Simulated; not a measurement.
# The cobalt atom (quartet): density functionals in def2-SVP

What do functionals of several rungs give for the cobalt atom (quartet)?

Program: an electronic-structure code, Gaussian basis. Level of theory: def2-SVP, all electrons in the functionals, frozen cores in the correlation of double hybrids and RPA. These are calculated values, not measurements.

The runs, in order: SPW92, PBE, BLYP, revPBE, r2SCAN, B97M-V, PBE0, B3LYP, r2SCANh, r2SCAN0, BHLYP, CAM-B3LYP, wB97X-V, wB97M-V, HSE06, B2PLYP, PBE-QIDH, RPA-PBE.

## Step 1: The atom

A free atom, in its lowest state of this spin that the program finds.

1 atom, charge 0, spin multiplicity 4.

No dispersion term is added; B97M-V, wB97X-V, wB97M-V hold VV10 nonlocal correlation. B3LYP takes the VWN-RPA correlation. HSE06 is the plane-wave form.

## Step 2: SPW92 (unrestricted)

The input, in.yaml:

```yaml
crystal:
  periodic: [false, false, false]
  atoms:
    - {symbol: Co, position_ang: [0.000000, 0.000000, 0.000000]}
basis:
  gaussian: {orbitals: def2-SVP}
magnetization: {spin_polarized: true, initial_magnetization: 3}
hamiltonian: {xc: {name: SPW92}}
```

The run is started by

```console
dft run in.yaml --threads 1 --pin off --events-out ev --progress --plain --max-ram 2393MiB
```

What it wrote:

```text
Functional definition: SPW92
  name "SPW92"
  cite "Dirac, Proc. Camb. Phil. Soc. 26, 376 (1930) doi:10.1017/S0305004100016108"
  cite "Slater, Phys. Rev. 81, 385 (1951) doi:10.1103/PhysRev.81.385"
  cite "Perdew & Wang, Phys. Rev. B 45, 13244 (1992) doi:10.1103/PhysRevB.45.13244"
  exchange = slater_x
  correlation = pw_c
358 factors; their error is unknown
mean field evaluation 1: about -37543.3771 eV, gradient 3.9e1 eV
mean field evaluation 2: about -37264.5914 eV, gradient 1.1e2 eV
mean field evaluation 4: about -37539.5508 eV, gradient 5.2e1 eV
mean field evaluation 8: about -37549.3990 eV, gradient 2.2e0 eV
mean field evaluation 16: about -37549.4913 eV, gradient 4.0e-2 eV
mean field evaluation 32: about -37543.3771 eV, gradient 3.9e1 eV
mean field evaluation 64: about -37549.4627 eV, gradient 6.7e-7 eV
mean field evaluation 96: about -37549.4070 eV, gradient 1.5e-4 eV
mean field evaluation 128: about -37549.4627 eV, gradient 1.5e-4 eV
mean field evaluation 160: about -37549.4354 eV, gradient 9.3e-1 eV
mean field evaluation 192: about -37549.3064 eV, gradient 6.1e0 eV
mean field evaluation 224: about -37549.4009 eV, gradient 1.4e0 eV
mean field evaluation 256: about -37549.4899 eV, gradient 9.9e-2 eV
mean field -37549.49237415 eV, -1379.9183927900 hartree, gradient 2.3e-6 eV, S^2 3.752496; 16 other end points of the search recorded, 0 dependent functions left out
reference -37549.49240121 eV, -1379.9183937845 hartree; 15, 12 occupied and 16, 19 virtual orbitals, 358 factors
Total energy: -37549.49240121 eV, -1379.9183937845 hartree
```

Wall time 6 s (1 thread of Intel Xeon Platinum 8259CL at 2.50GHz, shared host).

From the report: ⟨S²⟩ of the determinant 3.752 (pure quartet: 3.75).

## Step 3: PBE (unrestricted)

Edit in.yaml of step 2 so:

```diff
@@ -7,2 +7,3 @@
 magnetization: {spin_polarized: true, initial_magnetization: 3}
-hamiltonian: {xc: {name: SPW92}}
+hamiltonian: {xc: {name: PBE}}
+output: {orbitals: {seedname: orbitals}}
```

Same command.

What it wrote:

```text
Functional definition: PBE
  name "PBE"
  cite "Perdew, Burke & Ernzerhof, Phys. Rev. Lett. 77, 3865 (1996) doi:10.1103/PhysRevLett.77.3865"
  parent pbe
  parameter kappa = 0.804
  parameter beta = 0.06672455060314922
  exchange = pbe_x(kappa = kappa, mu = beta*pi^2/3)
  correlation = pbe_c(beta = beta)
358 factors; their error is unknown
mean field evaluation 1: about -37606.6841 eV, gradient 3.9e1 eV
mean field evaluation 2: about -37331.1252 eV, gradient 1.0e2 eV
mean field evaluation 4: about -37603.0334 eV, gradient 5.3e1 eV
mean field evaluation 8: about -37613.1790 eV, gradient 2.0e-1 eV
mean field evaluation 16: about -37613.2827 eV, gradient 1.5e-2 eV
mean field evaluation 32: about -37613.2821 eV, gradient 1.2e-5 eV
mean field evaluation 64: about -37613.2549 eV, gradient 2.6e-2 eV
mean field evaluation 96: about -37613.1708 eV, gradient 2.5e-3 eV
mean field evaluation 128: about -37613.2634 eV, gradient 1.7e0 eV
mean field evaluation 160: about -37613.2821 eV, gradient 2.4e-4 eV
mean field evaluation 192: about -37613.2626 eV, gradient 2.0e0 eV
mean field evaluation 224: about -37612.9854 eV, gradient 5.9e0 eV
mean field evaluation 256: about -37613.2821 eV, gradient 1.5e-3 eV
mean field evaluation 288: about -37612.1743 eV, gradient 1.6e0 eV
mean field evaluation 320: about -37613.2826 eV, gradient 5.6e-2 eV
mean field evaluation 352: about -37611.8734 eV, gradient 1.6e1 eV
mean field evaluation 384: about -37613.2816 eV, gradient 5.8e-2 eV
mean field evaluation 416: about -37612.9110 eV, gradient 3.4e0 eV
mean field evaluation 448: about -37613.2830 eV, gradient 2.0e-6 eV
mean field -37613.28299900 eV, -1382.2626550145 hartree, gradient 1.9e-6 eV, S^2 3.752614; 30 other end points of the search recorded, 0 dependent functions left out
reference -37613.28302740 eV, -1382.2626560582 hartree; 15, 12 occupied and 16, 19 virtual orbitals, 358 factors
Total energy: -37613.28302740 eV, -1382.2626560582 hartree
```

Run time: 23 s. Hardware: 1 thread of Intel Xeon Platinum 8259CL at 2.50GHz, shared host.

From the report: ⟨S²⟩ of the determinant 3.753 (pure quartet: 3.75).

## Step 4: BLYP (unrestricted)

Edit in.yaml of step 3 so:

```diff
@@ -7,3 +7,2 @@
 magnetization: {spin_polarized: true, initial_magnetization: 3}
-hamiltonian: {xc: {name: PBE}}
-output: {orbitals: {seedname: orbitals}}
+hamiltonian: {xc: {name: BLYP}}
```

Same command.

What it wrote:

```text
Functional definition: BLYP
  name "BLYP"
  cite "Becke, Phys. Rev. A 38, 3098 (1988) doi:10.1103/PhysRevA.38.3098"
  cite "Lee, Yang & Parr, Phys. Rev. B 37, 785 (1988) doi:10.1103/PhysRevB.37.785"
  parameter beta = 0.0042
  parameter a = 0.04918
  parameter b = 0.132
  parameter c = 0.2533
  parameter d = 0.349
  exchange = b88_x(beta = beta)
  correlation = lyp_c(a = a, b = b, c = c, d = d)
358 factors; their error is unknown
mean field evaluation 1: about -37615.4557 eV, gradient 3.9e1 eV
mean field evaluation 2: about -37337.9658 eV, gradient 1.1e2 eV
mean field evaluation 4: about -37612.0457 eV, gradient 5.2e1 eV
mean field evaluation 8: about -37621.9698 eV, gradient 1.7e-1 eV
mean field evaluation 16: about -37622.1002 eV, gradient 4.7e-2 eV
mean field evaluation 32: about -37622.1012 eV, gradient 2.9e-6 eV
mean field evaluation 64: about -37621.9196 eV, gradient 1.3e0 eV
mean field evaluation 96: about -37621.9620 eV, gradient 9.7e-2 eV
mean field evaluation 128: about -37622.1012 eV, gradient 6.6e-3 eV
mean field evaluation 160: about -37622.1013 eV, gradient 1.5e-2 eV
mean field evaluation 192: about -37622.0993 eV, gradient 1.1e-6 eV
mean field -37622.10124749 eV, -1382.5867196692 hartree, gradient 2.5e-6 eV, S^2 3.752540; 11 other end points of the search recorded, 0 dependent functions left out
reference -37622.10144948 eV, -1382.5867270923 hartree; 15, 12 occupied and 16, 19 virtual orbitals, 358 factors
Total energy: -37622.10144948 eV, -1382.5867270923 hartree
```

It took 10 s on 1 thread of Intel Xeon Platinum 8259CL at 2.50GHz, shared host.

From the report: ⟨S²⟩ of the determinant 3.753 (pure quartet: 3.75).

## Step 5: revPBE (unrestricted)

Edit in.yaml of step 4 so:

```diff
@@ -7,2 +7,2 @@
 magnetization: {spin_polarized: true, initial_magnetization: 3}
-hamiltonian: {xc: {name: BLYP}}
+hamiltonian: {xc: {name: revPBE}}
```

Launched as before.

What it wrote:

```text
Functional definition: revPBE
  name "revPBE"
  cite "Zhang & Yang, Phys. Rev. Lett. 80, 890 (1998) doi:10.1103/PhysRevLett.80.890"
  cite "Perdew, Burke & Ernzerhof, Phys. Rev. Lett. 77, 3865 (1996) doi:10.1103/PhysRevLett.77.3865"
  parameter kappa = 1.245
  parameter beta = 0.06672455060314922
  exchange = pbe_x(kappa = kappa, mu = beta*pi^2/3)
  correlation = pbe_c(beta = beta)
358 factors; their error is unknown
mean field evaluation 1: about -37610.5266 eV, gradient 4.0e1 eV
mean field evaluation 2: about -37335.0020 eV, gradient 1.0e2 eV
mean field evaluation 4: about -37606.9628 eV, gradient 5.3e1 eV
mean field evaluation 8: about -37617.1464 eV, gradient 2.3e-1 eV
mean field evaluation 16: about -37617.2450 eV, gradient 2.8e-3 eV
mean field evaluation 32: about -37617.0770 eV, gradient 4.0e0 eV
mean field evaluation 64: about -37617.2141 eV, gradient 6.9e-7 eV
mean field evaluation 96: about -37617.1349 eV, gradient 2.5e0 eV
mean field evaluation 128: about -37617.2451 eV, gradient 6.9e-3 eV
mean field evaluation 160: about -37617.2202 eV, gradient 2.0e0 eV
mean field evaluation 192: about -37617.2125 eV, gradient 4.0e-1 eV
mean field evaluation 224: about -37615.2920 eV, gradient 1.6e1 eV
mean field evaluation 256: about -37617.2458 eV, gradient 1.0e-3 eV
mean field -37617.24575700 eV, -1382.4082836846 hartree, gradient 3.2e-6 eV, S^2 3.753144; 18 other end points of the search recorded, 0 dependent functions left out
reference -37617.24579210 eV, -1382.4082849746 hartree; 15, 12 occupied and 16, 19 virtual orbitals, 358 factors
Total energy: -37617.24579210 eV, -1382.4082849746 hartree
```

Wall time 13 s (1 thread of Intel Xeon Platinum 8259CL at 2.50GHz, shared host).

From the report: ⟨S²⟩ of the determinant 3.753 (pure quartet: 3.75).

## Step 6: r2SCAN (unrestricted)

Edit in.yaml of step 5 so:

```diff
@@ -7,2 +7,2 @@
 magnetization: {spin_polarized: true, initial_magnetization: 3}
-hamiltonian: {xc: {name: revPBE}}
+hamiltonian: {xc: {name: r2SCAN}}
```

Same command.

What it wrote:

```text
Functional definition: r2SCAN
  name "r2SCAN"
  cite "Furness, Kaplan, Ning, Perdew & Sun, J. Phys. Chem. Lett. 11, 8208 (2020) doi:10.1021/acs.jpclett.0c02405"
  cite "Furness, Kaplan, Ning, Perdew & Sun, J. Phys. Chem. Lett. 11, 9248 (2020) doi:10.1021/acs.jpclett.0c03077"
  parent r2scan
  parameter k0 = 0.174
  parameter k1 = 0.065
  parameter a1 = 4.9479
  exchange = r2scan_x(k0 = k0, k1 = k1, a1 = a1)
  correlation = r2scan_c
358 factors; their error is unknown
mean field evaluation 1: about -37612.1683 eV, gradient 4.0e1 eV
mean field evaluation 2: about -37401.2454 eV, gradient 1.2e2 eV
mean field evaluation 4: about -37615.5728 eV, gradient 3.2e1 eV
mean field evaluation 8: about -37615.9609 eV, gradient 3.1e1 eV
mean field evaluation 16: about -37619.5389 eV, gradient 2.8e-1 eV
mean field evaluation 32: about -37619.5326 eV, gradient 3.8e-5 eV
mean field evaluation 64: about -37619.3662 eV, gradient 3.6e-3 eV
mean field evaluation 96: about -37615.2231 eV, gradient 3.1e1 eV
mean field evaluation 128: about -37619.5319 eV, gradient 9.8e-2 eV
mean field evaluation 160: about -37619.5326 eV, gradient 1.8e-4 eV
mean field evaluation 192: about -37619.5340 eV, gradient 1.8e-1 eV
mean field -37619.53258923 eV, -1382.4923232190 hartree, gradient 2.3e-6 eV, S^2 3.756486; 8 other end points of the search recorded, 0 dependent functions left out
reference -37619.53261265 eV, -1382.4923240797 hartree; 15, 12 occupied and 16, 19 virtual orbitals, 358 factors
Total energy: -37619.53261265 eV, -1382.4923240797 hartree
```

Run time: 20 s. Hardware: 1 thread of Intel Xeon Platinum 8259CL at 2.50GHz, shared host.

From the report: ⟨S²⟩ of the determinant 3.756 (pure quartet: 3.75).

## Step 7: B97M-V (unrestricted)

Edit in.yaml of step 6 so:

```diff
@@ -7,2 +7,2 @@
 magnetization: {spin_polarized: true, initial_magnetization: 3}
-hamiltonian: {xc: {name: r2SCAN}}
+hamiltonian: {xc: {name: B97M-V}}
```

Launched as before.

What it wrote:

```text
Functional definition: B97M-V
  name "B97M-V"
  cite "Mardirossian & Head-Gordon, J. Chem. Phys. 142, 074111 (2015) doi:10.1063/1.4907719"
  cite "Becke, J. Chem. Phys. 107, 8554 (1997) doi:10.1063/1.475007"
  cite "Vydrov & Van Voorhis, J. Chem. Phys. 133, 244103 (2010) doi:10.1063/1.3521275"
  # Of w^i u^j: cxij and so on, Table III.
  parameter cx00 = 1.000
  parameter cx01 = 1.308
  parameter cx02 = 1.901
  parameter cx10 = 0.416
  parameter cx11 = 3.070
  parameter css00 = 1.000
  parameter css02 = -1.855
  parameter css10 = -5.668
  parameter css32 = -20.497
  parameter css42 = -20.364
  parameter cos00 = 1.000
  parameter cos01 = 1.573
  parameter cos03 = -6.298
  parameter cos10 = 2.535
  parameter cos32 = -6.427
  parameter b = 6.0
  parameter c = 0.01
  gx(w, u) = cx00 + cx01*u + cx02*u^2 + (cx10 + cx11*u)*w
  gss(w, u) = css00 + css02*u^2 + css10*w + (css32*w^3 + css42*w^4)*u^2
  gos(w, u) = cos00 + cos01*u + cos03*u^3 + cos10*w + cos32*w^3*u^2
  exchange = spin_sum(e_x_unif_s*gx(b97_w, b97_u_x))
  correlation = spin_sum(e_c_pw_mod_same_spin*gss(b97_w, b97_u_same))
      + integral(e_c_pw_mod_opposite_spin*gos(b97_w_opposite, b97_u_opposite)) + vv10(b, c)
358 factors; their error is unknown
mean field evaluation 1: about -37604.3788 eV, gradient 3.9e1 eV
mean field evaluation 2: about -37387.2175 eV, gradient 1.2e2 eV
mean field evaluation 4: about -37607.8485 eV, gradient 3.3e1 eV
mean field evaluation 8: about -37611.3085 eV, gradient 1.5e-1 eV
mean field evaluation 16: about -37611.9736 eV, gradient 7.5e0 eV
mean field evaluation 32: about -37604.3788 eV, gradient 3.9e1 eV
mean field evaluation 64: about -37612.2428 eV, gradient 1.9e-2 eV
mean field evaluation 96: about -37611.8817 eV, gradient 1.1e-4 eV
mean field evaluation 128: about -37612.2428 eV, gradient 9.5e-7 eV
mean field evaluation 160: about -37612.2428 eV, gradient 2.2e-2 eV
mean field evaluation 192: about -37612.2428 eV, gradient 2.7e-5 eV
mean field -37612.24276406 eV, -1382.2244270852 hartree, gradient 5.1e-6 eV, S^2 3.755132; 12 other end points of the search recorded, 0 dependent functions left out
reference -37612.24280663 eV, -1382.2244286497 hartree; 15, 12 occupied and 16, 19 virtual orbitals, 358 factors
Total energy: -37612.24280663 eV, -1382.2244286497 hartree
```

It took 25 s on 1 thread of Intel Xeon Platinum 8259CL at 2.50GHz, shared host.

From the report: ⟨S²⟩ of the determinant 3.755 (pure quartet: 3.75).

## Step 8: PBE0 (unrestricted)

Edit in.yaml of step 7 so:

```diff
@@ -7,2 +7,3 @@
 magnetization: {spin_polarized: true, initial_magnetization: 3}
-hamiltonian: {xc: {name: B97M-V}}
+hamiltonian: {xc: {name: PBE0}}
+output: {orbitals: {seedname: orbitals}}
```

Launched as before.

What it wrote:

```text
Functional definition: PBE0
  name "PBE0"
  cite "Adamo & Barone, J. Chem. Phys. 110, 6158 (1999) doi:10.1063/1.478522"
  cite "Perdew, Burke & Ernzerhof, Phys. Rev. Lett. 77, 3865 (1996) doi:10.1103/PhysRevLett.77.3865"
  parent pbe
  parameter a = 0.25
  parameter kappa = 0.804
  parameter beta = 0.06672455060314922
  exchange = (1 - a)*pbe_x(kappa = kappa, mu = beta*pi^2/3) + a*exact_x
  correlation = pbe_c(beta = beta)
237 factors; integrals over basis functions are off by at most 1.3e-4 eV
mean field evaluation 1: about -37608.8725 eV, gradient 3.5e1 eV
mean field evaluation 2: about -37594.6427 eV, gradient 8.4e1 eV
mean field evaluation 4: about -37614.0173 eV, gradient 3.8e0 eV
mean field evaluation 8: about -37614.0695 eV, gradient 4.0e-2 eV
mean field evaluation 16: about -37614.0696 eV, gradient 5.5e-5 eV
mean field evaluation 32: about -37613.7531 eV, gradient 2.2e-2 eV
mean field -37614.06957086 eV, -1382.2915609970 hartree, gradient 1.0e-5 eV, S^2 3.754265; 6 other end points of the search recorded, 0 dependent functions left out
reference -37614.06959280 eV, -1382.2915618034 hartree; 15, 12 occupied and 16, 19 virtual orbitals, 237 factors
Total energy: -37614.06959280 eV, -1382.2915618034 hartree
```

Wall time 3.3 s (1 thread of Intel Xeon Platinum 8259CL at 2.50GHz, shared host).

From the report: ⟨S²⟩ of the determinant 3.754 (pure quartet: 3.75).

## Step 9: B3LYP (unrestricted)

Edit in.yaml of step 8 so:

```diff
@@ -7,3 +7,2 @@
 magnetization: {spin_polarized: true, initial_magnetization: 3}
-hamiltonian: {xc: {name: PBE0}}
-output: {orbitals: {seedname: orbitals}}
+hamiltonian: {xc: {name: B3LYP}}
```

Launched as before.

What it wrote:

```text
Functional definition: B3LYP
  name "B3LYP"
  cite "Stephens, Devlin, Chabalowski & Frisch, J. Phys. Chem. 98, 11623 (1994) doi:10.1021/j100096a001"
  cite "Becke, Phys. Rev. A 38, 3098 (1988) doi:10.1103/PhysRevA.38.3098"
  cite "Lee, Yang & Parr, Phys. Rev. B 37, 785 (1988) doi:10.1103/PhysRevB.37.785"
  cite "Vosko, Wilk & Nusair, Can. J. Phys. 58, 1200 (1980) doi:10.1139/p80-159"
  parameter a0 = 0.2
  parameter ax = 0.72
  parameter ac = 0.81
  exchange = (1 - a0 - ax)*slater_x + ax*b88_x + a0*exact_x
  correlation = (1 - ac)*vwn_rpa_c + ac*lyp_c
237 factors; integrals over basis functions are off by at most 1.3e-4 eV
mean field evaluation 1: about -37615.1765 eV, gradient 3.6e1 eV
mean field evaluation 2: about -37402.2963 eV, gradient 1.2e2 eV
mean field evaluation 4: about -37618.0403 eV, gradient 2.0e1 eV
mean field evaluation 8: about -37619.2608 eV, gradient 2.5e1 eV
mean field evaluation 16: about -37621.4961 eV, gradient 2.5e-3 eV
mean field evaluation 32: about -37621.1942 eV, gradient 5.2e-2 eV
mean field evaluation 64: about -37620.4205 eV, gradient 1.5e1 eV
mean field -37621.49608208 eV, -1382.5644802506 hartree, gradient 2.1e-5 eV, S^2 3.753171; 7 other end points of the search recorded, 0 dependent functions left out
reference -37621.49623349 eV, -1382.5644858146 hartree; 15, 12 occupied and 16, 19 virtual orbitals, 237 factors
Total energy: -37621.49623349 eV, -1382.5644858146 hartree
```

Run time: 4.3 s. Hardware: 1 thread of Intel Xeon Platinum 8259CL at 2.50GHz, shared host.

From the report: ⟨S²⟩ of the determinant 3.753 (pure quartet: 3.75).

## Step 10: r2SCANh (unrestricted)

Edit in.yaml of step 9 so:

```diff
@@ -7,2 +7,2 @@
 magnetization: {spin_polarized: true, initial_magnetization: 3}
-hamiltonian: {xc: {name: B3LYP}}
+hamiltonian: {xc: {name: r2SCANh}}
```

The command is unchanged.

What it wrote:

```text
Functional definition: r2SCANh
  name "r2SCANh"
  cite "Bursch, Neugebauer, Ehlert & Grimme, J. Chem. Phys. 156, 134105 (2022) doi:10.1063/5.0086040"
  cite "Furness, Kaplan, Ning, Perdew & Sun, J. Phys. Chem. Lett. 11, 8208 (2020) doi:10.1021/acs.jpclett.0c02405"
  cite "Furness, Kaplan, Ning, Perdew & Sun, J. Phys. Chem. Lett. 11, 9248 (2020) doi:10.1021/acs.jpclett.0c03077"
  parent r2scan
  parameter a = 0.1
  parameter k0 = 0.174
  parameter k1 = 0.065
  parameter a1 = 4.9479
  exchange = (1 - a)*r2scan_x(k0 = k0, k1 = k1, a1 = a1) + a*exact_x
  correlation = r2scan_c
237 factors; integrals over basis functions are off by at most 1.3e-4 eV
mean field evaluation 1: about -37612.1626 eV, gradient 3.8e1 eV
mean field evaluation 2: about -37404.1418 eV, gradient 1.2e2 eV
mean field evaluation 4: about -37614.4368 eV, gradient 3.1e1 eV
mean field evaluation 8: about -37615.3703 eV, gradient 3.3e1 eV
mean field evaluation 16: about -37619.1654 eV, gradient 2.0e0 eV
mean field evaluation 32: about -37619.0424 eV, gradient 3.7e-1 eV
mean field evaluation 64: about -37619.1415 eV, gradient 1.2e0 eV
mean field -37619.32652045 eV, -1382.4847503313 hartree, gradient 1.7e-5 eV, S^2 3.756352; 9 other end points of the search recorded, 0 dependent functions left out
reference -37619.32654173 eV, -1382.4847511133 hartree; 15, 12 occupied and 16, 19 virtual orbitals, 237 factors
Total energy: -37619.32654173 eV, -1382.4847511133 hartree
```

It took 7.5 s on 1 thread of Intel Xeon Platinum 8259CL at 2.50GHz, shared host.

From the report: ⟨S²⟩ of the determinant 3.756 (pure quartet: 3.75).

## Step 11: r2SCAN0 (unrestricted)

Edit in.yaml of step 10 so:

```diff
@@ -7,2 +7,2 @@
 magnetization: {spin_polarized: true, initial_magnetization: 3}
-hamiltonian: {xc: {name: r2SCANh}}
+hamiltonian: {xc: {name: r2SCAN0}}
```

Launched as before.

What it wrote:

```text
Functional definition: r2SCAN0
  name "r2SCAN0"
  cite "Bursch, Neugebauer, Ehlert & Grimme, J. Chem. Phys. 156, 134105 (2022) doi:10.1063/5.0086040"
  cite "Furness, Kaplan, Ning, Perdew & Sun, J. Phys. Chem. Lett. 11, 8208 (2020) doi:10.1021/acs.jpclett.0c02405"
  cite "Furness, Kaplan, Ning, Perdew & Sun, J. Phys. Chem. Lett. 11, 9248 (2020) doi:10.1021/acs.jpclett.0c03077"
  parent r2scan
  parameter a = 0.25
  parameter k0 = 0.174
  parameter k1 = 0.065
  parameter a1 = 4.9479
  exchange = (1 - a)*r2scan_x(k0 = k0, k1 = k1, a1 = a1) + a*exact_x
  correlation = r2scan_c
237 factors; integrals over basis functions are off by at most 1.3e-4 eV
mean field evaluation 1: about -37613.5561 eV, gradient 3.5e1 eV
mean field evaluation 2: about -37578.3233 eV, gradient 1.0e2 eV
mean field evaluation 4: about -37617.7322 eV, gradient 3.0e0 eV
mean field evaluation 8: about -37618.0257 eV, gradient 1.8e0 eV
mean field evaluation 16: about -37618.6835 eV, gradient 2.2e-1 eV
mean field evaluation 32: about -37618.3936 eV, gradient 2.3e0 eV
mean field -37619.02299378 eV, -1382.4735959319 hartree, gradient 1.4e-5 eV, S^2 3.756168; 8 other end points of the search recorded, 0 dependent functions left out
reference -37619.02301177 eV, -1382.4735965931 hartree; 15, 12 occupied and 16, 19 virtual orbitals, 237 factors
Total energy: -37619.02301177 eV, -1382.4735965931 hartree
```

Wall time 6.5 s (1 thread of Intel Xeon Platinum 8259CL at 2.50GHz, shared host).

From the report: ⟨S²⟩ of the determinant 3.756 (pure quartet: 3.75).

## Step 12: BHLYP (unrestricted)

Edit in.yaml of step 11 so:

```diff
@@ -7,2 +7,2 @@
 magnetization: {spin_polarized: true, initial_magnetization: 3}
-hamiltonian: {xc: {name: r2SCAN0}}
+hamiltonian: {xc: {name: BHLYP}}
```

Launched as before.

What it wrote:

```text
Functional definition: BHLYP
  name "BHLYP"
  cite "Becke, J. Chem. Phys. 98, 1372 (1993) doi:10.1063/1.464304"
  cite "Becke, Phys. Rev. A 38, 3098 (1988) doi:10.1103/PhysRevA.38.3098"
  cite "Lee, Yang & Parr, Phys. Rev. B 37, 785 (1988) doi:10.1103/PhysRevB.37.785"
  parameter a = 0.5
  exchange = (1 - a)*b88_x + a*exact_x
  correlation = lyp_c
237 factors; integrals over basis functions are off by at most 1.3e-4 eV
mean field evaluation 1: about -37615.2302 eV, gradient 3.2e1 eV
mean field evaluation 2: about -37606.2172 eV, gradient 6.8e1 eV
mean field evaluation 4: about -37618.3337 eV, gradient 2.3e0 eV
mean field evaluation 8: about -37618.5193 eV, gradient 3.4e-1 eV
mean field evaluation 16: about -37619.4127 eV, gradient 7.1e0 eV
mean field evaluation 32: about -37619.0578 eV, gradient 2.8e0 eV
mean field evaluation 64: about -37619.9775 eV, gradient 3.2e-6 eV
mean field -37619.97746320 eV, -1382.5086720361 hartree, gradient 3.2e-6 eV, S^2 3.753553; 8 other end points of the search recorded, 0 dependent functions left out
reference -37619.97756563 eV, -1382.5086758002 hartree; 15, 12 occupied and 16, 19 virtual orbitals, 237 factors
Total energy: -37619.97756563 eV, -1382.5086758002 hartree
```

It took 3.9 s on 1 thread of Intel Xeon Platinum 8259CL at 2.50GHz, shared host.

From the report: ⟨S²⟩ of the determinant 3.754 (pure quartet: 3.75).

(Part 1 of 2 ends here.)
